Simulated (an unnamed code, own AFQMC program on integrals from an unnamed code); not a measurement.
# SiGeH₃ (doublet): quantum Monte Carlo beside coupled cluster, cc-pVQZ

Aim: compute SiGeH₃ (doublet) with auxiliary-field quantum Monte Carlo on the same integrals as coupled cluster, and set the energies side by side.

Method: cc-pVQZ, frozen cores; program: unnamed code, Gaussian basis, and an in-house AFQMC program on its integrals; all values are calculated.

Plan: PBE (unrestricted); CCSD(T) on UHF; CCSD(T) on UHF; r2SCAN (unrestricted); CCSD(T) on UHF; PBE0 (unrestricted); B3LYP (unrestricted); wB97M-V (unrestricted); B2PLYP (unrestricted); Phaseless AFQMC, CISD trial on UHF; Phaseless AFQMC, single-determinant trial on UHF; Free-projection AFQMC, CISD trial on UHF.

### Step 1. The geometry

The geometry is a PBE0/def2-TZVP stationary point (not a proven minimum). No spin-orbit coupling is included. The filled d shell of Ge may be among the frozen orbitals whatever the setting's name suggests; the logs give the count.

5 atoms, charge 0, spin multiplicity 2.

Atoms are counted from 1 here; the program's logs count them from 0.

Bond lengths: Si1–Ge2 2.352 Å, Si1–H3 1.492 Å, Si1–H4 1.492 Å, Ge2–H5 1.595 Å. Angles: Ge2–Si1–H3 129.6°, Ge2–Si1–H4 123.5°, H3–Si1–H4 106.9°, Si1–Ge2–H5 86.6°.

### Step 2. PBE (unrestricted)

File in.yaml:

```yaml
crystal:
  periodic: [false, false, false]
  atoms:
    - {symbol: Si, position_ang: [0.000000, 0.018056, 1.651607]}
    - {symbol: Ge, position_ang: [0.000000, -0.028376, -0.700224]}
    - {symbol: H, position_ang: [0.000000, 1.185718, 2.580640]}
    - {symbol: H, position_ang: [0.000000, -1.209392, 2.499223]}
    - {symbol: H, position_ang: [0.000000, 1.565561, -0.637062]}
basis:
  gaussian: {orbitals: cc-pVQZ}
magnetization: {spin_polarized: true, initial_magnetization: 1}
hamiltonian: {xc: {name: PBE}}
output: {orbitals: {seedname: orbitals}}
```

The run is started by

```
> dft run in.yaml --threads 1 --pin off --events-out ev --progress --plain --max-ram 5120MiB --backend cpu
```

Log:

```text
Functional definition: PBE
  name "PBE"
  cite "Perdew, Burke & Ernzerhof, Phys. Rev. Lett. 77, 3865 (1996) doi:10.1103/PhysRevLett.77.3865"
  parent pbe
  parameter kappa = 0.804
  parameter beta = 0.06672455060314922
  exchange = pbe_x(kappa = kappa, mu = beta*pi^2/3)
  correlation = pbe_c(beta = beta)
892 factors; their error is unknown
mean field evaluation 1: about -64430.1008 eV, gradient 1.7e1 eV
mean field evaluation 2: about -64430.1973 eV, gradient 1.7e1 eV
mean field evaluation 4: about -64431.4439 eV, gradient 1.5e0 eV
mean field evaluation 8: about -64431.4673 eV, gradient 2.7e-2 eV
mean field evaluation 16: about -64431.4590 eV, gradient 3.2e-5 eV
mean field evaluation 32: about -64430.3757 eV, gradient 5.7e0 eV
mean field -64431.45897316 eV, -2367.8124440523 hartree, gradient 3.2e-5 eV, S^2 0.754956; 4 other end points of the search recorded, 0 dependent functions left out
reference -64431.45901841 eV, -2367.8124457151 hartree; 25, 24 occupied and 192, 193 virtual orbitals, 892 factors
Total energy: -64431.45901841 eV, -2367.8124457151 hartree
```

It took 11 s on 1 thread of AMD EPYC 7R13 (Zen 3), shared host; peak memory 0.73 GiB.

From the report: ⟨S²⟩ of the determinant 0.755 (pure doublet: 0.75).

### Step 3. CCSD(T) on UHF

in.yaml, as its differences from that of step 2:

```diff
@@ -11,3 +11,2 @@
 magnetization: {spin_polarized: true, initial_magnetization: 1}
-hamiltonian: {xc: {name: PBE}}
-output: {orbitals: {seedname: orbitals}}
+correlation: {method: ccsd_t, electrons: outside_noble_gas, hamiltonian_folder: ham}
```

The run is started by

```
> dft run in.yaml --threads 1 --pin off --events-out ev --progress --plain --max-ram 15360MiB --backend cuda --devices 0, --max-vram 18GiB
```

Log:

```text
Functional definition: HF
  name "HF"
  cite "Fock, Z. Phys. 61, 126 (1930) doi:10.1007/BF01340294"
  parent pbe
  exchange = exact_x
  correlation = 0
1295 factors; integrals over basis functions are off by at most 1.2e-3 eV
mean field evaluation 1: about -64382.2427 eV, gradient 7.8e0 eV
mean field evaluation 2: about -64382.2430 eV, gradient 7.8e0 eV
mean field evaluation 4: about -64383.1095 eV, gradient 8.6e-1 eV
mean field evaluation 8: about -64383.1350 eV, gradient 2.0e-1 eV
mean field evaluation 16: about -64382.9838 eV, gradient 2.7e0 eV
mean field evaluation 32: about -64383.1386 eV, gradient 2.3e-4 eV
mean field evaluation 64: about -64381.7008 eV, gradient 1.6e-1 eV
mean field evaluation 96: about -64380.5493 eV, gradient 9.1e-4 eV
mean field evaluation 128: about -64380.0530 eV, gradient 2.3e-4 eV
mean field evaluation 160: about -64380.4983 eV, gradient 2.2e0 eV
mean field -64383.13855602 eV, -2366.0367014751 hartree, gradient 2.9e-6 eV, S^2 0.770367; 8 other end points of the search recorded, 0 dependent functions left out
determinant -64383.13855602 eV, -2366.0367014751 hartree, with singles and doubles -64390.36467943 eV, -2366.3022566121 hartree
determinant -64381.70266977 eV, -2365.9839336287 hartree, with singles and doubles -64389.01318255 eV, -2366.2525900181 hartree
determinant -64381.56625146 eV, -2365.9789203482 hartree, with singles and doubles -64389.14149077 eV, -2366.2573052580 hartree
determinant -64380.54927662 eV, -2365.9415472122 hartree, with singles and doubles -64387.48444919 eV, -2366.1964101034 hartree
determinant -64380.05296135 eV, -2365.9233079622 hartree, with singles and doubles -64387.38766784 eV, -2366.1928534541 hartree
determinant -64379.93283512 eV, -2365.9188934048 hartree, with singles and doubles -64387.48986415 eV, -2366.1966090992 hartree
19 core orbitals not correlated: weight in the atoms' cores, before any rotation towards them, 1.000 or more for the frozen orbitals, at most 0.000 for the correlated occupied ones
reference -64383.13855602 eV, -2366.0367014751 hartree; 6, 5 occupied and 192, 193 virtual orbitals, 1295 factors
second order -5.98796324 eV of doubles, -0.00000000 eV of singles
cycle   1  -6.95402705 eV  change   -5.4e-1 eV  update   2.6e-2
cycle   2  -6.97416341 eV  change   -2.0e-2 eV  update   5.7e-3
cycle   3  -6.97449109 eV  change   -3.3e-4 eV  update   2.3e-3
cycle   4  -6.97542794 eV  change   -9.4e-4 eV  update   8.6e-4
cycle   5  -6.97569719 eV  change   -2.7e-4 eV  update   4.4e-4
cycle   6  -6.97582083 eV  change   -1.2e-4 eV  update   2.2e-4
cycle   7  -6.97587601 eV  change   -5.5e-5 eV  update   9.8e-5
cycle   8  -6.97586140 eV  change    1.5e-5 eV  update   3.7e-5
cycle   9  -6.97584490 eV  change    1.7e-5 eV  update   1.3e-5
cycle  10  -6.97584259 eV  change    2.3e-6 eV  update   5.2e-6
perturbative correction -0.29882105 eV, -0.0109814712 hartree
Total energy: -64390.41321967 eV, -2366.3040404331 hartree
```

It took 19 s on 1 × NVIDIA H100 80GB HBM3 with 1 thread of AMD EPYC 7R13 (Zen 3), shared host; peak host memory 1 GiB.

From the report: ⟨S²⟩ of the determinant 0.770 (pure doublet: 0.75); correlation -7.2747 eV; T1 0.020; largest double amplitude 0.04.

This run also writes the integrals to the folder ham.

### Step 4. CCSD(T) on UHF

in.yaml, as its differences from that of step 3:

```diff
@@ -9,4 +9,4 @@
 basis:
-  gaussian: {orbitals: cc-pVQZ}
+  gaussian: {orbitals: def2-TZVPP}
 magnetization: {spin_polarized: true, initial_magnetization: 1}
-correlation: {method: ccsd_t, electrons: outside_noble_gas, hamiltonian_folder: ham}
+correlation: {method: ccsd_t, electrons: outside_noble_gas}
```

Same command.

Log:

```text
Functional definition: HF
  name "HF"
  cite "Fock, Z. Phys. 61, 126 (1930) doi:10.1007/BF01340294"
  parent pbe
  exchange = exact_x
  correlation = 0
793 factors; integrals over basis functions are off by at most 1.1e-3 eV
mean field evaluation 1: about -64380.9160 eV, gradient 7.8e0 eV
mean field evaluation 2: about -64380.9168 eV, gradient 7.8e0 eV
mean field evaluation 4: about -64381.7535 eV, gradient 1.3e0 eV
mean field evaluation 8: about -64381.7797 eV, gradient 2.1e-1 eV
mean field evaluation 16: about -64380.9159 eV, gradient 7.8e0 eV
mean field evaluation 32: about -64381.7765 eV, gradient 2.3e-1 eV
mean field evaluation 64: about -64379.1765 eV, gradient 1.6e-1 eV
mean field evaluation 96: about -64378.6103 eV, gradient 8.6e-1 eV
mean field evaluation 128: about -64380.2031 eV, gradient 1.2e-2 eV
mean field -64381.78357935 eV, -2365.9869070009 hartree, gradient 1.9e-6 eV, S^2 0.769909; 6 other end points of the search recorded, 0 dependent functions left out
determinant -64381.78357935 eV, -2365.9869070009 hartree, with singles and doubles -64388.62148678 eV, -2366.2381954641 hartree
determinant -64380.20308339 eV, -2365.9288248454 hartree, with singles and doubles -64387.38914030 eV, -2366.1929075663 hartree
determinant -64379.17776158 eV, -2365.8911449641 hartree, with singles and doubles -64385.74525392 eV, -2366.1324958558 hartree
determinant -64378.68538419 eV, -2365.8730504288 hartree, with singles and doubles -64385.64021001 eV, -2366.1286355634 hartree
determinant -64378.54152408 eV, -2365.8677636671 hartree, with singles and doubles -64385.71576446 eV, -2366.1314121384 hartree
19 core orbitals not correlated: weight in the atoms' cores, before any rotation towards them, 1.000 or more for the frozen orbitals, at most 0.000 for the correlated occupied ones
reference -64381.78357935 eV, -2365.9869070009 hartree; 6, 5 occupied and 107, 108 virtual orbitals, 793 factors
second order -5.61262895 eV of doubles, -0.00000000 eV of singles
cycle   1  -6.67563148 eV  change   -4.2e-1 eV  update   2.2e-2
cycle   2  -6.68690838 eV  change   -1.1e-2 eV  update   5.1e-3
cycle   3  -6.68869745 eV  change   -1.8e-3 eV  update   2.1e-3
cycle   4  -6.68964610 eV  change   -9.5e-4 eV  update   8.8e-4
cycle   5  -6.68984087 eV  change   -1.9e-4 eV  update   4.6e-4
cycle   6  -6.68994208 eV  change   -1.0e-4 eV  update   2.2e-4
cycle   7  -6.68998030 eV  change   -3.8e-5 eV  update   8.6e-5
cycle   8  -6.68996228 eV  change    1.8e-5 eV  update   3.3e-5
cycle   9  -6.68994911 eV  change    1.3e-5 eV  update   1.2e-5
perturbative correction -0.26936387 eV, -0.0098989396 hartree
Total energy: -64388.74289233 eV, -2366.2426570355 hartree
```

Wall time 11 s (1 × NVIDIA H100 80GB HBM3 with 1 thread of AMD EPYC 7R13 (Zen 3), shared host); peak host memory 0.83 GiB.

From the report: ⟨S²⟩ of the determinant 0.770 (pure doublet: 0.75); correlation -6.9593 eV; T1 0.019; largest double amplitude 0.05.

### Step 5. r2SCAN (unrestricted)

in.yaml, as its differences from that of step 4:

```diff
@@ -9,4 +9,4 @@
 basis:
-  gaussian: {orbitals: def2-TZVPP}
+  gaussian: {orbitals: cc-pVQZ}
 magnetization: {spin_polarized: true, initial_magnetization: 1}
-correlation: {method: ccsd_t, electrons: outside_noble_gas}
+hamiltonian: {xc: {name: r2SCAN}}
```

The run is started by

```
> dft run in.yaml --threads 1 --pin off --events-out ev --progress --plain --max-ram 5120MiB --backend cpu
```

Log:

```text
Functional definition: r2SCAN
  name "r2SCAN"
  cite "Furness, Kaplan, Ning, Perdew & Sun, J. Phys. Chem. Lett. 11, 8208 (2020) doi:10.1021/acs.jpclett.0c02405"
  cite "Furness, Kaplan, Ning, Perdew & Sun, J. Phys. Chem. Lett. 11, 9248 (2020) doi:10.1021/acs.jpclett.0c03077"
  parent r2scan
  parameter k0 = 0.174
  parameter k1 = 0.065
  parameter a1 = 4.9479
  exchange = r2scan_x(k0 = k0, k1 = k1, a1 = a1)
  correlation = r2scan_c
892 factors; their error is unknown
mean field evaluation 1: about -64442.2690 eV, gradient 1.2e1 eV
mean field evaluation 2: about -64442.6981 eV, gradient 9.9e0 eV
mean field evaluation 4: about -64443.1351 eV, gradient 1.1e0 eV
mean field evaluation 8: about -64443.1481 eV, gradient 3.7e-2 eV
mean field evaluation 16: about -64443.1397 eV, gradient 6.2e-5 eV
mean field evaluation 32: about -64442.4235 eV, gradient 1.9e0 eV
mean field -64443.13966248 eV, -2368.2417014673 hartree, gradient 6.3e-5 eV, S^2 0.760326; 4 other end points of the search recorded, 0 dependent functions left out
reference -64443.13968176 eV, -2368.2417021757 hartree; 25, 24 occupied and 192, 193 virtual orbitals, 892 factors
Total energy: -64443.13968176 eV, -2368.2417021757 hartree
```

Run time: 28 s. Hardware: 1 thread of AMD EPYC 7R13 (Zen 3), shared host; peak memory 0.73 GiB.

From the report: ⟨S²⟩ of the determinant 0.760 (pure doublet: 0.75).

### Step 6. CCSD(T) on UHF

in.yaml, as its differences from that of step 5:

```diff
@@ -9,4 +9,4 @@
 basis:
-  gaussian: {orbitals: cc-pVQZ}
+  gaussian: {orbitals: "def2-QZVPP.json"}
 magnetization: {spin_polarized: true, initial_magnetization: 1}
-hamiltonian: {xc: {name: r2SCAN}}
+correlation: {method: ccsd_t, electrons: outside_noble_gas}
```

The run is started by

```
> dft run in.yaml --threads 1 --pin off --events-out ev --progress --plain --max-ram 15360MiB --backend cuda --devices 0, --max-vram 18GiB
```

Log:

```text
Functional definition: HF
  name "HF"
  cite "Fock, Z. Phys. 61, 126 (1930) doi:10.1007/BF01340294"
  parent pbe
  exchange = exact_x
  correlation = 0
1538 factors; integrals over basis functions are off by at most 1.0e-3 eV
mean field evaluation 1: about -64382.2508 eV, gradient 8.0e0 eV
mean field evaluation 2: about -64382.2514 eV, gradient 8.0e0 eV
mean field evaluation 4: about -64383.1296 eV, gradient 1.2e0 eV
mean field evaluation 8: about -64383.1561 eV, gradient 2.3e-1 eV
mean field evaluation 16: about -64382.2508 eV, gradient 8.0e0 eV
mean field evaluation 32: about -64383.1608 eV, gradient 6.9e-4 eV
mean field evaluation 64: about -64381.6255 eV, gradient 5.2e-1 eV
mean field evaluation 96: about -64379.9179 eV, gradient 4.0e0 eV
mean field evaluation 128: about -64380.0397 eV, gradient 5.4e-1 eV
mean field evaluation 160: about -64380.2976 eV, gradient 4.6e0 eV
mean field -64383.16076886 eV, -2366.0375177820 hartree, gradient 1.7e-6 eV, S^2 0.770556; 7 other end points of the search recorded, 0 dependent functions left out
determinant -64383.16076886 eV, -2366.0375177820 hartree, with singles and doubles -64390.40062245 eV, -2366.3035774938 hartree
determinant -64381.58585821 eV, -2365.9796408830 hartree, with singles and doubles -64389.17565184 eV, -2366.2585606543 hartree
determinant -64380.56676697 eV, -2365.9421899706 hartree, with singles and doubles -64387.51745005 eV, -2366.1976228624 hartree
determinant -64380.07523936 eV, -2365.9241266641 hartree, with singles and doubles -64387.42175245 eV, -2366.1941060407 hartree
determinant -64379.95427257 eV, -2365.9196812165 hartree, with singles and doubles -64387.52841523 eV, -2366.1980258256 hartree
19 core orbitals not correlated: weight in the atoms' cores, before any rotation towards them, 1.000 or more for the frozen orbitals, at most 0.000 for the correlated occupied ones
reference -64383.16076886 eV, -2366.0375177820 hartree; 6, 5 occupied and 224, 225 virtual orbitals, 1538 factors
second order -6.00278995 eV of doubles, -0.00000000 eV of singles
cycle   1  -6.96295417 eV  change   -5.5e-1 eV  update   2.6e-2
cycle   2  -6.98481120 eV  change   -2.2e-2 eV  update   5.7e-3
cycle   3  -6.98541267 eV  change   -6.0e-4 eV  update   2.4e-3
cycle   4  -6.98643191 eV  change   -1.0e-3 eV  update   8.8e-4
cycle   5  -6.98670893 eV  change   -2.8e-4 eV  update   4.5e-4
cycle   6  -6.98682179 eV  change   -1.1e-4 eV  update   2.2e-4
cycle   7  -6.98688327 eV  change   -6.1e-5 eV  update   1.0e-4
cycle   8  -6.98687064 eV  change    1.3e-5 eV  update   3.9e-5
cycle   9  -6.98685404 eV  change    1.7e-5 eV  update   1.4e-5
cycle  10  -6.98685171 eV  change    2.3e-6 eV  update   5.5e-6
perturbative correction -0.29986749 eV, -0.0110199269 hartree
Total energy: -64390.44748806 eV, -2366.3052997732 hartree
```

Run time: 19 s. Hardware: 1 × NVIDIA H100 80GB HBM3 with 1 thread of AMD EPYC 7R13 (Zen 3), shared host; peak host memory 1.1 GiB.

From the report: ⟨S²⟩ of the determinant 0.771 (pure doublet: 0.75); correlation -7.2867 eV; T1 0.020; largest double amplitude 0.04.

### Step 7. PBE0 (unrestricted)

in.yaml, as its differences from that of step 6:

```diff
@@ -9,4 +9,5 @@
 basis:
-  gaussian: {orbitals: "def2-QZVPP.json"}
+  gaussian: {orbitals: cc-pVQZ}
 magnetization: {spin_polarized: true, initial_magnetization: 1}
-correlation: {method: ccsd_t, electrons: outside_noble_gas}
+hamiltonian: {xc: {name: PBE0}}
+output: {orbitals: {seedname: orbitals}}
```

The run is started by

```
> dft run in.yaml --threads 1 --pin off --events-out ev --progress --plain --max-ram 5120MiB --backend cpu
```

Log:

```text
Functional definition: PBE0
  name "PBE0"
  cite "Adamo & Barone, J. Chem. Phys. 110, 6158 (1999) doi:10.1063/1.478522"
  cite "Perdew, Burke & Ernzerhof, Phys. Rev. Lett. 77, 3865 (1996) doi:10.1103/PhysRevLett.77.3865"
  parent pbe
  parameter a = 0.25
  parameter kappa = 0.804
  parameter beta = 0.06672455060314922
  exchange = (1 - a)*pbe_x(kappa = kappa, mu = beta*pi^2/3) + a*exact_x
  correlation = pbe_c(beta = beta)
992 factors; their error is unknown
mean field evaluation 1: about -64432.8140 eV, gradient 1.1e1 eV
mean field evaluation 2: about -64433.1658 eV, gradient 7.5e0 eV
mean field evaluation 4: about -64433.4017 eV, gradient 4.9e-1 eV
mean field evaluation 8: about -64433.6501 eV, gradient 1.8e-1 eV
mean field evaluation 16: about -64433.6502 eV, gradient 4.1e-5 eV
mean field -64433.65022081 eV, -2367.8929709181 hartree, gradient 4.2e-5 eV, S^2 0.756394; 1 other end points of the search recorded, 0 dependent functions left out
reference -64433.65025498 eV, -2367.8929721737 hartree; 25, 24 occupied and 192, 193 virtual orbitals, 992 factors
Total energy: -64433.65025498 eV, -2367.8929721737 hartree
```

It took 11 s on 1 thread of AMD EPYC 7R13 (Zen 3), shared host; peak memory 0.73 GiB.

From the report: ⟨S²⟩ of the determinant 0.756 (pure doublet: 0.75).

### Step 8. B3LYP (unrestricted)

in.yaml, as its differences from that of step 7:

```diff
@@ -11,3 +11,2 @@
 magnetization: {spin_polarized: true, initial_magnetization: 1}
-hamiltonian: {xc: {name: PBE0}}
-output: {orbitals: {seedname: orbitals}}
+hamiltonian: {xc: {name: B3LYP}}
```

Same command.

Log:

```text
Functional definition: B3LYP
  name "B3LYP"
  cite "Stephens, Devlin, Chabalowski & Frisch, J. Phys. Chem. 98, 11623 (1994) doi:10.1021/j100096a001"
  cite "Becke, Phys. Rev. A 38, 3098 (1988) doi:10.1103/PhysRevA.38.3098"
  cite "Lee, Yang & Parr, Phys. Rev. B 37, 785 (1988) doi:10.1103/PhysRevB.37.785"
  cite "Vosko, Wilk & Nusair, Can. J. Phys. 58, 1200 (1980) doi:10.1139/p80-159"
  parameter a0 = 0.2
  parameter ax = 0.72
  parameter ac = 0.81
  exchange = (1 - a0 - ax)*slater_x + ax*b88_x + a0*exact_x
  correlation = (1 - ac)*vwn_rpa_c + ac*lyp_c
985 factors; their error is unknown
mean field evaluation 1: about -64445.2003 eV, gradient 1.3e1 eV
mean field evaluation 2: about -64445.6189 eV, gradient 9.6e0 eV
mean field evaluation 4: about -64445.9939 eV, gradient 6.0e-1 eV
mean field evaluation 8: about -64446.1918 eV, gradient 1.6e-1 eV
mean field evaluation 16: about -64446.1918 eV, gradient 8.7e-5 eV
mean field -64446.19184690 eV, -2368.3538671758 hartree, gradient 7.5e-5 eV, S^2 0.753928; 1 other end points of the search recorded, 0 dependent functions left out
reference -64446.19209021 eV, -2368.3538761171 hartree; 25, 24 occupied and 192, 193 virtual orbitals, 985 factors
Total energy: -64446.19209021 eV, -2368.3538761171 hartree
```

It took 11 s on 1 thread of AMD EPYC 7R13 (Zen 3), shared host; peak memory 1.9 GiB.

From the report: ⟨S²⟩ of the determinant 0.754 (pure doublet: 0.75).

### Step 9. wB97M-V (unrestricted)

in.yaml, as its differences from that of step 8:

```diff
@@ -11,2 +11,3 @@
 magnetization: {spin_polarized: true, initial_magnetization: 1}
-hamiltonian: {xc: {name: B3LYP}}
+hamiltonian: {xc: {name: wB97M-V}}
+output: {orbitals: {seedname: orbitals}}
```

Same command.

Log:

```text
Functional definition: wB97M-V
  name "wB97M-V"
  cite "Mardirossian & Head-Gordon, J. Chem. Phys. 144, 214110 (2016) doi:10.1063/1.4952647"
  cite "Becke, J. Chem. Phys. 107, 8554 (1997) doi:10.1063/1.475007"
  cite "Vydrov & Van Voorhis, J. Chem. Phys. 133, 244103 (2010) doi:10.1063/1.3521275"
  # Of w^i u^j: cxij and so on, Table III.
  parameter omega = 0.3/bohr
  parameter cx = 0.15
  parameter cx01 = 1.007
  parameter cx10 = 0.259
  parameter css00 = 0.443
  parameter css04 = -1.437
  parameter css10 = -4.535
  parameter css20 = -3.390
  parameter css43 = 4.278
  parameter cos00 = 1.000
  parameter cos10 = 1.358
  parameter cos20 = 2.924
  parameter cos21 = -8.812
  parameter cos60 = -1.390
  parameter cos61 = 9.142
  parameter b = 6.0
  parameter c = 0.01
  gx(w, u) = 1 - cx + cx01*u + cx10*w
  gss(w, u) = css00 + css04*u^4 + css10*w + css20*w^2 + css43*w^4*u^3
  gos(w, u) = cos00 + cos10*w + (cos20 + cos21*u)*w^2 + (cos60 + cos61*u)*w^6
  exchange = spin_sum(e_x_unif_sr(omega)*gx(b97_w, b97_u_x)) + cx*exact_x_sr(omega) + exact_x_lr(omega)
  correlation = spin_sum(e_c_pw_mod_same_spin*gss(b97_w, b97_u_same))
      + integral(e_c_pw_mod_opposite_spin*gos(b97_w_opposite, b97_u_opposite)) + vv10(b, c)
962 factors; their error is unknown
222 factors; integrals over basis functions are off by at most 1.8e-5 eV
mean field evaluation 1: about -64439.5761 eV, gradient 8.8e0 eV
mean field evaluation 2: about -64439.8887 eV, gradient 5.3e0 eV
mean field evaluation 4: about -64439.9613 eV, gradient 3.1e-1 eV
mean field evaluation 8: about -64440.1102 eV, gradient 1.4e-1 eV
mean field evaluation 16: about -64440.1108 eV, gradient 2.5e-4 eV
mean field -64440.11080878 eV, -2368.1303931468 hartree, gradient 5.8e-5 eV, S^2 0.752168; 1 other end points of the search recorded, 0 dependent functions left out
reference -64440.11085928 eV, -2368.1303950025 hartree; 25, 24 occupied and 192, 193 virtual orbitals, 962 factors
Total energy: -64440.11085928 eV, -2368.1303950025 hartree
```

Wall time 28 s (1 thread of AMD EPYC 7R13 (Zen 3), shared host); peak memory 3.3 GiB.

From the report: ⟨S²⟩ of the determinant 0.752 (pure doublet: 0.75).

(Part 1 of 2 ends here.)
